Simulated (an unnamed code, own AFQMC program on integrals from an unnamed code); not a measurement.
# Ga3H (singlet): quantum Monte Carlo beside coupled cluster at distance Ga1–Ga2 = 9.380 Å, cc-pVDZ

How near does AFQMC come to the top of the ladder for Ga3H (singlet)?

Method: cc-pVDZ, frozen cores; program: unnamed code, Gaussian basis, and an in-house AFQMC program on its integrals; all values are calculated.

To be run: PBE (unrestricted); PBE0 (unrestricted); B2PLYP (unrestricted); CCSD(T) on RHF; Phaseless AFQMC, CISD trial on RHF; Phaseless AFQMC, single-determinant trial on RHF; UHF; CCSD(T) on UHF; Phaseless AFQMC, CISD trial on UHF.

6 further runs of the same task are left out: 6 that didn't finish.

**1. The system**

The geometry derives from a PBE0/def2-TZVP stationary point (not a proven minimum). One bond is set to the value named and the two fragments are kept rigid. No spin-orbit coupling is included. The filled d shell of Ga may be among the frozen orbitals whatever the setting's name suggests; the logs give the count.

4 atoms, charge 0, spin multiplicity 1.

Atoms are counted from 1 here; the program's logs count them from 0.

Bond lengths: Ga2–Ga3 2.477 Å, Ga3–H4 1.603 Å. Angles: Ga2–Ga3–H4 178.3°.

**2. PBE (unrestricted)**

in.yaml reads:

```yaml
crystal:
  periodic: [false, false, false]
  atoms:
    - {symbol: Ga, position_ang: [0.000000, -3.482575, 5.120232]}
    - {symbol: Ga, position_ang: [0.000000, 2.785785, -1.857738]}
    - {symbol: Ga, position_ang: [0.000000, 0.705669, -3.203034]}
    - {symbol: H, position_ang: [0.000000, -0.614124, -4.113132]}
basis:
  gaussian: {orbitals: cc-pVDZ}
magnetization: {spin_polarized: true, initial_magnetization: 0}
hamiltonian: {xc: {name: PBE}}
output: {orbitals: {seedname: orbitals}}
```

Command:

```console
> dft run in.yaml --threads 1 --pin off --events-out ev --progress --plain --max-ram 1843MiB
```

Output, cut to the lines that bear on the results:

```text
Functional definition: PBE
  name "PBE"
  cite "Perdew, Burke & Ernzerhof, Phys. Rev. Lett. 77, 3865 (1996) doi:10.1103/PhysRevLett.77.3865"
  parent pbe
[...]
1014 factors; integrals over basis functions are off by at most 8.8e-4 eV
[...]
mean field -157121.16781981 eV, -5774.0964168254 hartree, gradient 7.9e-7 eV, S^2 1.004132; 17 other end points of the search recorded, 0 dependent functions left out
reference -157121.16787542 eV, -5774.0964188689 hartree; 47, 47 occupied and 39, 39 virtual orbitals, 1014 factors
Total energy: -157121.16787542 eV, -5774.0964188689 hartree
```

Run time: 3.5 min. Hardware: 1 thread of Arm Neoverse V1, shared host.

From the report: ⟨S²⟩ of the determinant 1.004 (pure singlet: 0.00). The determinant is far from a pure spin state, so its energy mixes those of several spin states (harmless only where they are near-degenerate, as at dissociation).

**3. PBE0 (unrestricted)**

in.yaml: that of step 2 with these lines changed.

```diff
@@ -10,3 +10,3 @@
 magnetization: {spin_polarized: true, initial_magnetization: 0}
-hamiltonian: {xc: {name: PBE}}
+hamiltonian: {xc: {name: PBE0}}
 output: {orbitals: {seedname: orbitals}}
```

Same command.

Output, cut to the lines that bear on the results:

```text
Functional definition: PBE0
  name "PBE0"
  cite "Adamo & Barone, J. Chem. Phys. 110, 6158 (1999) doi:10.1063/1.478522"
  cite "Perdew, Burke & Ernzerhof, Phys. Rev. Lett. 77, 3865 (1996) doi:10.1103/PhysRevLett.77.3865"
  parent pbe
[...]
1014 factors; integrals over basis functions are off by at most 8.8e-4 eV
[...]
mean field -157124.21761150 eV, -5774.2084946028 hartree, gradient 6.8e-6 eV, S^2 1.006536; 13 other end points of the search recorded, 0 dependent functions left out
reference -157124.21765348 eV, -5774.2084961454 hartree; 47, 47 occupied and 39, 39 virtual orbitals, 1014 factors
Total energy: -157124.21765348 eV, -5774.2084961454 hartree
```

Wall time 3.8 min (1 thread of Arm Neoverse V1, shared host); peak memory 0.55 GiB.

From the report: ⟨S²⟩ of the determinant 1.007 (pure singlet: 0.00). The determinant is far from a pure spin state, so its energy mixes those of several spin states (harmless only where they are near-degenerate, as at dissociation).

**4. B2PLYP (unrestricted)**

in.yaml: that of step 3 with these lines changed.

```diff
@@ -10,3 +10,3 @@
 magnetization: {spin_polarized: true, initial_magnetization: 0}
-hamiltonian: {xc: {name: PBE0}}
-output: {orbitals: {seedname: orbitals}}
+hamiltonian: {xc: {name: B2PLYP}}
+correlation: {electrons: outside_noble_gas}
```

Launched as before.

Output, cut to the lines that bear on the results:

```text
Functional definition: B2PLYP
  name "B2PLYP"
  cite "Grimme, J. Chem. Phys. 124, 034108 (2006) doi:10.1063/1.2148954"
  cite "Becke, Phys. Rev. A 38, 3098 (1988) doi:10.1103/PhysRevA.38.3098"
  cite "Lee, Yang & Parr, Phys. Rev. B 37, 785 (1988) doi:10.1103/PhysRevB.37.785"
[...]
1014 factors; integrals over basis functions are off by at most 8.8e-4 eV
[...]
mean field -157109.76784782 eV, -5773.6774755820 hartree, gradient 2.1e-6 eV, S^2 1.008260; 11 other end points of the search recorded, 0 dependent functions left out
42 core orbitals not correlated: weight in the atoms' cores, before any rotation towards them, 0.998 or more for the frozen orbitals, at most 0.002 for the correlated occupied ones
reference -157109.76805320 eV, -5773.6774831294 hartree; 5, 5 occupied and 39, 39 virtual orbitals, 1014 factors
second order -4.28589169 eV of doubles, -0.00000000 eV of singles
Total energy: -157110.92524395 eV, -5773.7200091053 hartree
```

It took 3 min on 1 thread of Arm Neoverse V1, shared host; peak memory 0.55 GiB.

From the report: ⟨S²⟩ of the determinant 1.008 (pure singlet: 0.00). The determinant is far from a pure spin state, so its energy mixes those of several spin states (harmless only where they are near-degenerate, as at dissociation).

**5. CCSD(T) on RHF**

in.yaml: that of step 4 with these lines changed.

```diff
@@ -9,4 +9,3 @@
   gaussian: {orbitals: cc-pVDZ}
-magnetization: {spin_polarized: true, initial_magnetization: 0}
-hamiltonian: {xc: {name: B2PLYP}}
-correlation: {electrons: outside_noble_gas}
+magnetization: {spin_polarized: false}
+correlation: {method: ccsd_t, electrons: outside_noble_gas, hamiltonian_folder: ham}
```

Launched as before.

Output, cut to the lines that bear on the results:

```text
Functional definition: HF
  name "HF"
  cite "Fock, Z. Phys. 61, 126 (1930) doi:10.1007/BF01340294"
  parent pbe
[...]
1014 factors; integrals over basis functions are off by at most 8.8e-4 eV
[...]
mean field -157011.31413650 eV, -5770.0593684254 hartree, gradient 5.8e-8 eV, S^2 0.000000; 25 other end points of the search recorded, 0 dependent functions left out; unrestricted orbitals would lower it
[...]
determinant -157011.31413650 eV, -5770.0593684254 hartree, with singles and doubles -157017.54135383 eV, -5770.2882144412 hartree
determinant -157011.28458360 eV, -5770.0582823763 hartree, with singles and doubles -157017.52598356 eV, -5770.2876495941 hartree
determinant -157011.26640653 eV, -5770.0576143812 hartree, with singles and doubles -157017.53035693 eV, -5770.2878103124 hartree
determinant -157011.24962919 eV, -5770.0569978253 hartree, with singles and doubles -157017.52020815 eV, -5770.2874373518 hartree
[...]
determinant -157011.24962919 eV, -5770.0569978253 hartree, with singles and doubles -157018.01285949 eV, -5770.3055419547 hartree
determinant -157011.24771787 eV, -5770.0569275855 hartree, with singles and doubles -157018.01255566 eV, -5770.3055307889 hartree
[...]
unrestricted determinant -157014.15756586 eV, -5770.1638625268 hartree, S^2 1.2457
42 core orbitals not correlated: weight in the atoms' cores, before any rotation towards them, 0.999 or more for the frozen orbitals, at most 0.001 for the correlated occupied ones
reference -157011.26640653 eV, -5770.0576143812 hartree; 5, 5 occupied and 39, 39 virtual orbitals, 1014 factors
second order -6.09637921 eV of doubles, -0.00000000 eV of singles
cycle   1  -4.70589626 eV  change    -1.5e0 eV  update   1.8e-1
[...]
cycle  38  -6.75073904 eV  change   -3.9e-6 eV  update   2.6e-6
perturbative correction -0.96535112 eV, -0.0354759993 hartree
WARN: these amplitudes may be one of several solutions (largest doubles amplitude 0.83, level shift 6.32 eV)
Total energy: -157018.98249669 eV, -5770.3411754643 hartree
```

Run time: 4.5 min. Hardware: 1 thread of Arm Neoverse V1, shared host; peak memory 0.49 GiB.

From the report: correlation -7.7161 eV; T1 0.055; largest double amplitude 0.83. The report flags that the cluster equations may have other roots.

This run also writes the integrals to the folder ham.

**6. Phaseless AFQMC, CISD trial on RHF**

It reads the integrals that the CCSD(T) run on this determinant wrote.

Command:

```console
> afqmc ham --method phaseless --trial cisd --walkers 60 --populations 1 --least-time 40 --time-step 0.005 --steps-per-block 50 --equilibration-blocks 40 --max-blocks 300 --target-error 0.00076 --factor-cut 1e-05 --seed 6848 --release-times 0.24,0.51,0.99,1.62,2.4 --release-step 0.03 --release-every 4 --taylor-order 6
```

Output:

```text
orbitals 44  electrons 5 5  factors 314 of 1014
reference energy -5770.05761438 Eh
CCSD correlation -0.24808419 Eh in 31 cycles, weight of the determinant in the CISD state 0.5218
energy of the start -5770.305699 Eh
 block  time / (1/Eh)  mean weight  energy / Eh
     1     0.250  1.0011  -5770.299449
     2     0.500  0.9997  -5770.297329
     3     0.750  0.9995  -5770.298068
     4     1.000  0.9991  -5770.299514
     5     1.250  0.9995  -5770.298950
     6     1.500  1.0012  -5770.300149
     7     1.750  1.0012  -5770.301636
     8     2.000  1.0003  -5770.305550
     9     2.250  1.0009  -5770.304863
    10     2.500  0.9998  -5770.306008
    17     4.250  0.9997  -5770.309441
    25     6.250  0.9995  -5770.315045
    33     8.250  1.0002  -5770.318317
    41    10.250  1.0009  -5770.346519
    49    12.250  1.0019  -5770.356942
    57    14.250  0.9995  -5770.329026
    65    16.250  1.0006  -5770.329099
    73    18.250  1.0003  -5770.311422
    81    20.250  1.0015  -5770.309637
    89    22.250  0.9998  -5770.322431
    97    24.250  1.0013  -5770.348460
   105    26.250  0.9992  -5770.318986
   113    28.250  1.0012  -5770.325824
   121    30.250  1.0011  -5770.334932
   129    32.250  1.0016  -5770.315572
   137    34.250  1.0020  -5770.325461
   145    36.250  1.0001  -5770.308993
   153    38.250  1.0016  -5770.317831
   161    40.250  0.9997  -5770.312993
   169    42.250  0.9987  -5770.305769
   177    44.250  1.0018  -5770.305515
   185    46.250  1.0007  -5770.308089
   193    48.250  0.9996  -5770.291043
   201    50.250  1.0014  -5770.306628
   209    52.250  0.9995  -5770.322590
   217    54.250  1.0009  -5770.312631
   225    56.250  1.0014  -5770.319225
   233    58.250  0.9997  -5770.337663
   241    60.250  1.0027  -5770.300273
   249    62.250  0.9994  -5770.316584
   257    64.250  1.0004  -5770.315277
   265    66.250  1.0012  -5770.318693
   273    68.250  1.0004  -5770.300953
   281    70.250  0.9999  -5770.306194
   289    72.250  1.0003  -5770.323822
   297    74.250  0.9997  -5770.327149
   305    76.250  0.9993  -5770.309081
   313    78.250  0.9992  -5770.313685
   321    80.250  0.9976  -5770.305049
   329    82.250  1.0022  -5770.314536
   337    84.250  0.9957  -5770.294278
blocks merged  error / Eh  count
     1  0.000901  300
     2  0.001165  150
     4  0.001519  75
     8  0.001760  37
    16  0.001662  18
    32  0.002040  9
released: time / (1/Eh)  energy / Eh  error  mean overlap
  0.24  -5770.318126  0.001931  0.9928
  0.51  -5770.318098  0.001816  0.9980
  0.99  -5770.317153  0.001783  0.9938
  1.62  -5770.320652  0.002677  0.9861
  2.40  -5770.325997  0.002363  0.9600
energy -5770.317780 +/- 0.001760 Eh
```

Hardware: 1 thread of Arm Neoverse V1, shared host.

Energy -157018.3459 ± 0.0479 eV. Caveats: constraint bias not in the error; error above the target; other roots.

(Part 1 of 2 ends here.)
